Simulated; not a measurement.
# In: stress in a strained cell, part 2 of 2

Aim: deform In (zz strain of -1 %) and compute stress, forces and field gradients with LAPW, PAW and all-electron datasets made for the crystal.

DFT PBEsol; a Materials Project cell. «Crystal datasets» are all-electron PAW datasets made for this crystal. The steps go on from the part before.

## (5) Datasets made for this crystal

input.yaml reads:

```yaml
crystal:
  lattice:
    - [1.6696368166, 0.9639652655, 8.1253886175]
    - [-1.6696368166, 0.9639652655, 8.1253886175]
    - [0.0, -1.927930531, 8.1253886175]
  atoms:
    - { symbol: In, position: [0.0, 0.0, 0.0] }
    - { symbol: In, position: [0.77801224, 0.77801224, 0.77801224] }
    - { symbol: In, position: [0.22198776, 0.22198776, 0.22198776] }
kpoints:
  mp_grid: { grid: [14, 14, 14] }
scf:
  occupations: { method: fermi_dirac, width: 0.05 }
hamiltonian:
  xc: pbesol
  pseudopotentials: { kind: all_electron, datasets: crystal }
output:
  forces: true
  stress: true
  eigenvalues: true
  efg: { contact_densities: true }
```

Started as:

```
dft run input.yaml --threads 1 --pin off --max-ram 6144MiB --backend cpu --events-out ev --progress --plain --runs-dir out
```

The log of the run:

```text
basis.fft_grid_basis auto: the FFT boxes are laid along the combinations [[1, 0, -1], [0, 1, -1], [0, 0, 1]] of the cell's own vectors, 3.339, 3.339 and 8.351 Å long. The dense box has 18×18×45 points. Along the cell's own vectors, as sized, it would have 45×45×45, 6.25 times as many. Of the 12 symmetry operations that the crystal satisfies within crystal.symmetry.tolerance (time reversal apart; of a slab, those that keep its plane) the dense box along the cell's own vectors carries 12, and the one as laid loses 8 of those. basis.fft_grid_basis: typed keeps the cell's own vectors: state it where this run's energies or levels are differenced outside the engine with another run's, or held beside a run that keeps those vectors.
hamiltonian.pseudopotentials.datasets: crystal makes datasets for this crystal and solves the spheres of its atoms anew in each pass: cutoff 260.0 eV, the density's 1040.0 eV; for an error of 0.50 meV an atom under PBE, 1.5 meV for the cell; an energy difference from a run of another recipe may be off by several times the error for the cell, under r2SCAN by more, where some 0.1 meV an atom stays at smaller errors; In in spheres of 1.376 Å, 13 of its electrons in bands
band count auto-derived: 25 (N_el = 39.0; filled up to band 20; 24 by the electrons, moments and atoms)
In: output.efg is read without spin–orbit coupling, which moves field gradients at and beside such atoms by some per cent and up to a factor of two; PAW files take it under magnetization.noncollinear and magnetization.spin_orbit
Engine: dft
Pseudopotentials: kind: all_electron
Pseudopotential: In, paw, valence charge 13, recommended cutoff 260 eV (normal), Koelling and Harmon's equation, gaussian nucleus
Functional definition: PBEsol
  exchange = pbesol_x
  correlation = pbesol_c
Crystal: 3 atoms, lattice volume = 78.466 Å³
Basis set: ecut = 260 eV, 771 PW (Γ), FFT grids on a1−a3, a2−a3, a3, exchange–correlation on 36×36×90 points (8 copies of the dense FFT grid, shifted against one another)
Bands: 25, of which v1, the nominal top of the filled ones, is band 20 counted from 1 (19 counted from 0)
Symmetry: 12 space group operations
Space group: R-3m (ITA 166), of the structure as read, at distance tolerance 4.3e-5 Å
k-points: 288 of 2744
Non-local potential: In, projectors of the file, l = 0: 1, l = 1: 1, l = 2: 2
PAW form: soft (Blöchl's): semilocal exchange-correlation on the pseudo side does not see the compensation charge
PAW one-centre angular grid: In, 590 points (default); XC on its mesh's 1869 points in the sphere
Initial density: superposition of atomic densities (neutral atoms: chi_scale 0, normalization atom)
Initial wavefunctions: pseudopotential atomic-orbital guess
Functional: x = pbesol(κ = 0.804, μ = 0.12345679012345678), c = pbesol(β = 0.046)
iter 1 solved again at ethr=7.84e-4 eV; its pass at ethr=1.00e-1 eV (dr2=3.06e-1 eV) is discarded
SCF iter   1: F=—  HF=-479920.787046 eV  |F-HF|=—  |Δ(HF+E_count)|=         —  Δρ=1.57e-2  dr2=2.84e-1  ethr=7.84e-4  ⟨swp⟩=3.5  Hψ=36361  notcnv=0
preconditioner: auto → Kerker (q_TF=auto, 2.428 Å⁻¹)  [metal: Δε(μ)=0.015 eV  Ē_g=15.148 eV  σ=0.050 eV  W_gap=0.07  n_scr=24 (ndim 8)  ℏωp=26.2 eV  f_vac=0.000  D(μ)=1.51/eV (n_scr^D=4)]
SCF iter   2: F=—  HF=-479920.709375 eV  |F-HF|=—  |Δ(HF+E_count)|=   7.77e-2  Δρ=1.01e-2  dr2=1.19e-1  ethr=7.28e-4  ⟨swp⟩=2.0  Hψ=14411  notcnv=0  defer=4
iter 3 solved again at ethr=2.25e-5 eV; its pass at ethr=3.05e-4 eV (dr2=8.77e-3 eV) is discarded
SCF iter   3: F=—  HF=-479920.660535 eV  |F-HF|=—  |Δ(HF+E_count)|=   4.88e-2  Δρ=2.75e-3  dr2=8.74e-3  ethr=2.25e-5  ⟨swp⟩=2.0  Hψ=27342  notcnv=0  defer=4
SCF iter   4: F=—  HF=-479920.658827 eV  |F-HF|=—  |Δ(HF+E_count)|=   1.71e-3  Δρ=1.28e-3  dr2=1.28e-3  ethr=2.24e-5  ⟨swp⟩=3.0  Hψ=17160  notcnv=0  defer=4
SCF iter   5: F=—  HF=-479920.659730 eV  |F-HF|=—  |Δ(HF+E_count)|=   9.03e-4  Δρ=3.01e-4  dr2=7.68e-5  ethr=3.29e-6  ⟨swp⟩=3.0  Hψ=20805  notcnv=0  defer=3
SCF iter   6: F=—  HF=-479920.659698 eV  |F-HF|=—  |Δ(HF+E_count)|=   3.14e-5  Δρ=1.07e-4  dr2=6.82e-6  ethr=1.97e-7  ⟨swp⟩=3.0  Hψ=17284  notcnv=0  defer=1
SCF iter   7: F=—  HF=-479920.659700 eV  |F-HF|=—  |Δ(HF+E_count)|=   1.87e-6  Δρ=2.18e-5  dr2=3.89e-7  ethr=1.75e-8  ⟨swp⟩=3.0  Hψ=17229  notcnv=0  defer=1
SCF iter   8: F=-479920.659700 eV  HF=-479920.659700 eV  |F-HF|=1.36e-8  |Δ(HF+E_count)|=   1.81e-7  Δρ=9.15e-6  dr2=8.69e-8  ethr=9.98e-10  ⟨swp⟩=2.9  Hψ=13392  notcnv=0  defer=1
SCF 1 converged in 8 iterations: F = -479920.659700 eV  dr2 = 8.69e-8
  Residual-converged pass: ⟨swp⟩=3.5  Hψ=15339  notcnv=0  max |occ|·‖R‖ = 6.4e-6 eV (tolerance 6.5e-6 eV)  dr2=8.55e-8  dr2_onsite=1.48e-8  max |Δocc| = 1.2e-9
SCF converged after 8 iterations
Free energy (F): -479920.659700 eV
Harris-Foulkes:  -479920.659700 eV  (|F-HF|=1.36e-8)
Internal energy: -479920.647245 eV  (E = F + TS)
E sigma→0 (E₀):  -479920.653473 eV
Entropy (-TS):   -0.012455 eV (-4.152 meV/atom)
Past the cutoff: the bands carry plane waves up to 1.75 times it, of which those up to 1.5 times it add -0.000223 eV an atom, each by itself; the spheres take 0.000519 eV an atom off the energy for waves past 1.75 times it
By the cutoff:   a pressure is off by up to 0.008 GPa (1.2 times the spheres' own share and the shells' term, over an atom's volume, and 0.004 GPa: a bound that held against runs at twice the plane waves)
Past the cutoffs: a stress includes 0.0002 GPa for waves and charges beyond them, in addition to the slope of what the spheres take
In the spheres:  the bands' charges fall short by 2.9e-6 e at most (sound up to 1e-3)
Fermi energy:    13.389561 eV
--- Per-component energies (eV) ---
  The terms above E_closure are by the made datasets' own strengths, without shells solved beside the bands.
--- Forces (eV/Å), atoms counted from 1 ---
  atom   1  In    -0.00000000     0.00000000     0.00000000
  atom   2  In     0.00000000    -0.00000000    -0.01712067
  atom   3  In     0.00000000     0.00000000     0.01712067
  max |Σ_I F_I| component: 3.86e-31 eV/Å
--- Stress (GPa, compression-positive) ---
       -0.911879       0.000000      -0.000000
        0.000000      -0.911879      -0.000000
        0.000000      -0.000000      -0.587094
  P = ⅓ Tr σ = -0.8036 GPa (-8.036 kbar)
--- PAW observables at the nuclei: V_zz in 10²¹ V/m², potentials from the cell's mean, atoms counted from 1 ---
  atom   1  In V_zz =    +0.033133   η = 0.0000   by run symmetry: allowed
            electrostatic potential = -7938.226292 V   contact ρ = 1131358.505255 e/Å³
  atom   2  In V_zz =    -0.741423   η = 0.0000   by run symmetry: allowed
            electrostatic potential = -7938.229444 V   contact ρ = 1131356.920118 e/Å³
  atom   3  In V_zz =    -0.741423   η = 0.0000   by run symmetry: allowed
            electrostatic potential = -7938.229444 V   contact ρ = 1131356.920118 e/Å³
--- Band table (eV; the first three rows and the last of 288) ---
  k-point 0: bands = ["-1.2160", "-1.2144", "-1.1673", "-1.1673", "-1.1662", "-1.1426", "-1.1426", "-1.1305", "-1.1305", "-1.0362", "-1.0362", "-0.8989", "-0.8989", "-0.8875", "-0.8875", "3.8133", "6.3157", "6.3412", "13.9897", "14.0106", "22.0626", "22.0626", "22.1487", "22.1487"]
  k-point 1: bands = ["-1.2127", "-1.2113", "-1.1705", "-1.1678", "-1.1550", "-1.1340", "-1.1287", "-1.1279", "-1.1187", "-1.0417", "-1.0394", "-0.9126", "-0.8980", "-0.8928", "-0.8870", "3.9135", "6.3089", "6.5519", "13.8594", "14.3280", "20.6381", "21.2683", "21.4162", "21.8340"]
  k-point 2: bands = ["-1.2276", "-1.2121", "-1.1708", "-1.1549", "-1.1261", "-1.1255", "-1.1124", "-1.0917", "-1.0860", "-1.0514", "-1.0392", "-0.9385", "-0.9111", "-0.8961", "-0.8855", "4.2162", "6.4943", "6.9772", "13.9081", "14.8296", "18.4613", "19.3873", "20.4834", "20.9863"]
  k-point 287: bands = ["-1.2407", "-1.1801", "-1.1739", "-1.1671", "-1.1671", "-1.1438", "-1.1438", "-1.1337", "-1.1337", "-0.9962", "-0.9962", "-0.9718", "-0.9718", "-0.8503", "-0.8503", "4.4206", "4.4438", "9.1145", "10.0082", "19.3847", "19.4326", "21.6355", "21.6355", "23.0413"]
```

It took 63 s on 1 thread of Arm Neoverse V2, shared host; peak memory 1.3 GiB.

In short: pressure -0.80 GPa; no gap; largest force 0.017 eV/Å; Vzz In1 0.03 (η = 0.00), In2 -0.74 (η = 0.00) (10²¹ V/m²).

## (6) Side by side

Stress (GPa, compression positive):

```csv
method,xx,yy,zz,yz,xz,xy
LAPW,-0.91,-0.91,-0.59,0.00,0.00,0.00
PAW,-0.92,-0.92,-0.59,0.00,0.00,0.00
crystal datasets,-0.91,-0.91,-0.59,0.00,0.00,0.00
```

Forces (eV/Å):

```csv
atom,LAPW x,LAPW y,LAPW z,PAW x,PAW y,PAW z,crystal datasets x,crystal datasets y,crystal datasets z
In1,0.000,0.000,0.000,0.000,0.000,0.000,0.000,0.000,0.000
In2,0.000,0.000,-0.017,0.000,0.000,-0.017,0.000,0.000,-0.017
In3,0.000,0.000,0.017,0.000,0.000,0.017,0.000,0.000,0.017
```

| method | pressure (GPa) | largest force (eV/Å) | Vzz In1 (10²¹ V/m²) | Vzz In2 (10²¹ V/m²) | SCF cycles, all passes |
| --- | --- | --- | --- | --- | --- |
| LAPW | -0.80 | 0.017 | – | – | 9 |
| PAW | -0.81 | 0.017 | 0.03 | -0.74 | 7 |
| crystal datasets | -0.80 | 0.017 | 0.03 | -0.74 | 8 |

## (7) Outcome

What follows sums up all 2 parts.

| quantity | value |
| --- | --- |
| pressure | LAPW -0.80, PAW -0.81, crystal datasets -0.80 GPa |
| largest shear or deviatoric stress (LAPW) | 0.22 GPa |

What this shows: The largest part of the stress beyond the pressure is 0.22 GPa in size, in the zz component; the atoms are carried along and not relaxed. No run of the undeformed cell stands beside it, so the pressure holds what the given cell had before the change. PAW: stress within 0.01 GPa of LAPW. Crystal datasets: stress within 0.01 GPa of LAPW.
